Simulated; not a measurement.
# AsF2+ (singlet): correlated methods under varied settings, part 2 of 2

Gaussian basis; the settings change from run to run. The steps go on from the part before.

## (7) HF/cc-pVDZ

in.yaml

```yaml
crystal:
  periodic: [false, false, false]
  atoms:
    - {symbol: As, position_ang: [0.000000, -0.387542, 0.000000]}
    - {symbol: F, position_ang: [0.000000, 0.764150, -1.290593]}
    - {symbol: F, position_ang: [0.000000, 0.764150, 1.290593]}
basis:
  gaussian: {orbitals: cc-pVDZ}
total_charge: 1
magnetization: {spin_polarized: false}
hamiltonian: {xc: hf}
output: {orbitals: {seedname: orbitals}}
```

Run with:

```sh
$ dft run in.yaml --threads 1 --pin off --events-out ev --progress --plain --max-ram 2393MiB
```

Standard output:

```text
Functional definition: HF
  name "HF"
  cite "Fock, Z. Phys. 61, 126 (1930) doi:10.1007/BF01340294"
  parent pbe
  exchange = exact_x
  correlation = 0
588 factors; integrals over basis functions are off by at most 5.8e-4 eV
mean field evaluation 1: about -66189.3000 eV, gradient 6.9e1 eV
mean field evaluation 2: about -66189.3965 eV, gradient 6.8e1 eV
mean field evaluation 4: about -66197.8586 eV, gradient 2.8e0 eV
mean field evaluation 8: about -66197.9532 eV, gradient 3.8e-1 eV
mean field -66197.95436359 eV, -2432.7299522769 hartree, gradient 3.4e-5 eV, S^2 0.000000; 0 other end points of the search recorded, 0 dependent functions left out
reference -66197.95436359 eV, -2432.7299522769 hartree; 25, 25 occupied and 30, 30 virtual orbitals, 588 factors
Total energy: -66197.95436359 eV, -2432.7299522769 hartree
```

It took 0.48 s on 1 thread of Arm Neoverse V2, shared host.

## (8) CCSD on UHF/cc-pVDZ

Edit in.yaml of step 7 so:

```diff
@@ -9,4 +9,3 @@
 total_charge: 1
-magnetization: {spin_polarized: false}
-hamiltonian: {xc: hf}
-output: {orbitals: {seedname: orbitals}}
+magnetization: {spin_polarized: true, initial_magnetization: 0}
+correlation: {method: ccsd, electrons: outside_noble_gas}
```

The command is unchanged.

Standard output:

```text
Functional definition: HF
  name "HF"
  cite "Fock, Z. Phys. 61, 126 (1930) doi:10.1007/BF01340294"
  parent pbe
  exchange = exact_x
  correlation = 0
588 factors; integrals over basis functions are off by at most 5.8e-4 eV
mean field evaluation 1: about -66189.3548 eV, gradient 4.8e1 eV
mean field evaluation 2: about -66189.3771 eV, gradient 4.8e1 eV
mean field evaluation 4: about -66197.8866 eV, gradient 2.0e0 eV
mean field evaluation 8: about -66197.9534 eV, gradient 2.2e-1 eV
mean field evaluation 16: about -66191.9446 eV, gradient 4.4e1 eV
mean field evaluation 32: about -66188.6964 eV, gradient 2.7e1 eV
mean field evaluation 64: about -66193.0245 eV, gradient 2.7e-1 eV
mean field evaluation 96: about -66191.5362 eV, gradient 4.0e0 eV
mean field -66197.95436359 eV, -2432.7299522769 hartree, gradient 2.3e-6 eV, S^2 0.000000; 4 other end points of the search recorded, 0 dependent functions left out
16 core orbitals not correlated: weight in the atoms' cores, before any rotation towards them, 0.998 or more for the frozen orbitals, at most 0.002 for the correlated occupied ones
reference -66197.95436359 eV, -2432.7299522769 hartree; 9, 9 occupied and 30, 30 virtual orbitals, 588 factors
second order -13.09491353 eV of doubles, -0.00000000 eV of singles
cycle   1  -12.67595716 eV  change    4.2e-1 eV  update   1.4e-1
cycle   2  -13.12612420 eV  change   -4.5e-1 eV  update   5.5e-2
cycle   3  -13.26824276 eV  change   -1.4e-1 eV  update   3.0e-2
cycle   4  -13.26423343 eV  change    4.0e-3 eV  update   8.8e-3
cycle   5  -13.25668063 eV  change    7.6e-3 eV  update   4.1e-3
cycle   6  -13.25822253 eV  change   -1.5e-3 eV  update   1.3e-3
cycle   7  -13.25831736 eV  change   -9.5e-5 eV  update   4.2e-4
cycle   8  -13.25822313 eV  change    9.4e-5 eV  update   1.2e-4
cycle   9  -13.25825689 eV  change   -3.4e-5 eV  update   5.0e-5
cycle  10  -13.25826281 eV  change   -5.9e-6 eV  update   1.5e-5
Total energy: -66211.21262640 eV, -2433.2171844485 hartree
```

It took 3 s on 1 thread of Arm Neoverse V2, shared host.

From the report: ⟨S²⟩ of the determinant 0.000 (pure singlet: 0.00); correlation -13.2583 eV; T1 0.026; largest double amplitude 0.07.

## (9) CCSD(T) on RHF/cc-pVDZ

Edit in.yaml of step 8 so:

```diff
@@ -9,3 +9,4 @@
 total_charge: 1
-magnetization: {spin_polarized: true, initial_magnetization: 0}
-correlation: {method: ccsd, electrons: outside_noble_gas}
+magnetization: {spin_polarized: false}
+correlation: {method: ccsd_t, electrons: all}
+scf: {lower_state_search: light}
```

Same command.

Standard output:

```text
Functional definition: HF
  name "HF"
  cite "Fock, Z. Phys. 61, 126 (1930) doi:10.1007/BF01340294"
  parent pbe
  exchange = exact_x
  correlation = 0
588 factors; integrals over basis functions are off by at most 5.8e-4 eV
mean field evaluation 1: about -66189.3000 eV, gradient 6.9e1 eV
mean field evaluation 2: about -66189.3965 eV, gradient 6.8e1 eV
mean field evaluation 4: about -66197.8586 eV, gradient 2.8e0 eV
mean field evaluation 8: about -66197.9532 eV, gradient 3.8e-1 eV
mean field evaluation 16: about -66197.9544 eV, gradient 1.3e-6 eV
mean field -66197.95436359 eV, -2432.7299522769 hartree, gradient 1.3e-6 eV, S^2 0.000000; 0 other end points of the search recorded, 0 dependent functions left out
reference -66197.95436359 eV, -2432.7299522769 hartree; 25, 25 occupied and 30, 30 virtual orbitals, 588 factors
second order -13.87599890 eV of doubles, -0.00000000 eV of singles
cycle   1  -13.39882978 eV  change    4.8e-1 eV  update   1.4e-1
cycle   2  -13.87515693 eV  change   -4.8e-1 eV  update   5.6e-2
cycle   3  -14.02147353 eV  change   -1.5e-1 eV  update   3.1e-2
cycle   4  -14.00893395 eV  change    1.3e-2 eV  update   9.4e-3
cycle   5  -14.00025312 eV  change    8.7e-3 eV  update   4.3e-3
cycle   6  -14.00337504 eV  change   -3.1e-3 eV  update   1.4e-3
cycle   7  -14.00325282 eV  change    1.2e-4 eV  update   4.3e-4
cycle   8  -14.00302105 eV  change    2.3e-4 eV  update   1.2e-4
cycle   9  -14.00308114 eV  change   -6.0e-5 eV  update   5.1e-5
cycle  10  -14.00310335 eV  change   -2.2e-5 eV  update   1.5e-5
perturbative correction -0.41424831 eV, -0.0152233445 hartree
Total energy: -66212.37171525 eV, -2433.2597801779 hartree
```

Run time: 2.4 s. Hardware: 1 thread of Arm Neoverse V2, shared host.

From the report: correlation -14.4174 eV; T1 0.016; largest double amplitude 0.07.

## (10) BCCD on UHF/cc-pVDZ

Edit in.yaml of step 9 so:

```diff
@@ -9,4 +9,4 @@
 total_charge: 1
-magnetization: {spin_polarized: false}
-correlation: {method: ccsd_t, electrons: all}
-scf: {lower_state_search: light}
+magnetization: {spin_polarized: true, initial_magnetization: 0}
+hamiltonian: {pseudopotentials: {relativity: scalar}}
+correlation: {method: bccd, electrons: outside_noble_gas}
```

Same command.

Standard output:

```text
Functional definition: HF
  name "HF"
  cite "Fock, Z. Phys. 61, 126 (1930) doi:10.1007/BF01340294"
  parent pbe
  exchange = exact_x
  correlation = 0
588 factors; integrals over basis functions are off by at most 5.8e-4 eV
mean field evaluation 1: about -66721.6110 eV, gradient 4.8e1 eV
mean field evaluation 2: about -66721.6327 eV, gradient 4.8e1 eV
mean field evaluation 4: about -66730.2207 eV, gradient 2.0e0 eV
mean field evaluation 8: about -66730.2891 eV, gradient 2.3e-1 eV
mean field evaluation 16: about -66724.0976 eV, gradient 4.5e1 eV
mean field evaluation 32: about -66721.1053 eV, gradient 2.7e1 eV
mean field evaluation 64: about -66725.4741 eV, gradient 1.5e-1 eV
mean field evaluation 96: about -66723.8714 eV, gradient 8.2e-4 eV
mean field -66730.29021042 eV, -2452.2929338176 hartree, gradient 2.4e-6 eV, S^2 0.000000; 4 other end points of the search recorded, 0 dependent functions left out
16 core orbitals not correlated: weight in the atoms' cores, before any rotation towards them, 0.998 or more for the frozen orbitals, at most 0.002 for the correlated occupied ones
reference -66730.29021042 eV, -2452.2929338176 hartree; 9, 9 occupied and 30, 30 virtual orbitals, 588 factors
second order -13.12956431 eV of doubles, -0.00000000 eV of singles
cycle   1  -12.62290864 eV  change    5.1e-1 eV  update   1.4e-1
cycle   2  -13.12050848 eV  change   -5.0e-1 eV  update   6.8e-2
cycle   3  -13.24046714 eV  change   -1.2e-1 eV  update   3.1e-2
cycle   4  -13.21365269 eV  change    2.7e-2 eV  update   1.1e-2
cycle   5  -13.19753388 eV  change    1.6e-2 eV  update   4.1e-3
cycle   6  -13.19712217 eV  change    4.1e-4 eV  update   1.3e-3
cycle   7  -13.19656646 eV  change    5.6e-4 eV  update   5.1e-4
cycle   8  -13.19639656 eV  change    1.7e-4 eV  update   1.4e-4
cycle   9  -13.19642705 eV  change   -3.0e-5 eV  update   6.1e-5
cycle  10  -13.19645340 eV  change   -2.6e-5 eV  update   1.9e-5
cycle  11  -13.19644349 eV  change    9.9e-6 eV  update   9.4e-6
Total energy: -66743.48665390 eV, -2452.7778941709 hartree
Relativity: scalar
```

It took 3.3 s on 1 thread of Arm Neoverse V2, shared host.

From the report: ⟨S²⟩ of the determinant 0.000 (pure singlet: 0.00); correlation -13.1964 eV; largest double amplitude 0.07.

## (11) The runs in one table

Where basis and cores are those of an earlier RCCSDT(Q)/cc-pVDZ run (-66211.6712 eV), and the state is the same kind, the miss against it is given. † marks a result that the program doubts.

| level | correlated | functions | energy (eV) | from RCCSDT(Q) (meV) | time |
| --- | --- | --- | --- | --- | --- |
| CCSD on RHF/STO-3G † | outside noble gas | 28 | -65449.3612 |  | 0.33 s |
| BCCD on UHF/cc-pVDZ | outside noble gas | 55 | -66211.1295 | 541.6 | 1.4 s |
| CASSCF(4,3)/cc-pVDZ † |  | 55 | -66198.6077 | 13063.5 | 3.6 s |
| HF/cc-pVDZ |  | 55 | -66197.9544 | 13716.8 | 0.72 s |
| NEVPT2(2,6)/cc-pVDZ | outside noble gas | 55 | -66210.8055 | 865.6 | 6 s |
| HF/cc-pVDZ |  | 55 | -66197.9544 | 13716.8 | 0.48 s |
| CCSD on UHF/cc-pVDZ | outside noble gas | 55 | -66211.2126 | 458.5 | 3 s |
| CCSD(T) on RHF/cc-pVDZ | all | 55 | -66212.3717 |  | 2.4 s |
| BCCD on UHF/cc-pVDZ (relativity set) | outside noble gas | 55 | -66743.4867 |  | 3.3 s |

## (12) What came out

What follows sums up all 2 parts.

| quantity | value |
| --- | --- |
| runs | 9 |
| quickest | CCSD on RHF/STO-3G †, 0.33 s |
| slowest | NEVPT2(2,6)/cc-pVDZ, 6 s |

What this shows: Total energies in different bases, with other cores or another treatment of relativity can't be set against each other. NEVPT2(2,6)/cc-pVDZ took 18 times as long as CCSD on RHF/STO-3G †; the jobs differ in more than the method. Among the correlated runs with a miss given, it spans +459 to +866 meV. Hartree-Fock, CASSCF and CASCI lack dynamic correlation by design.
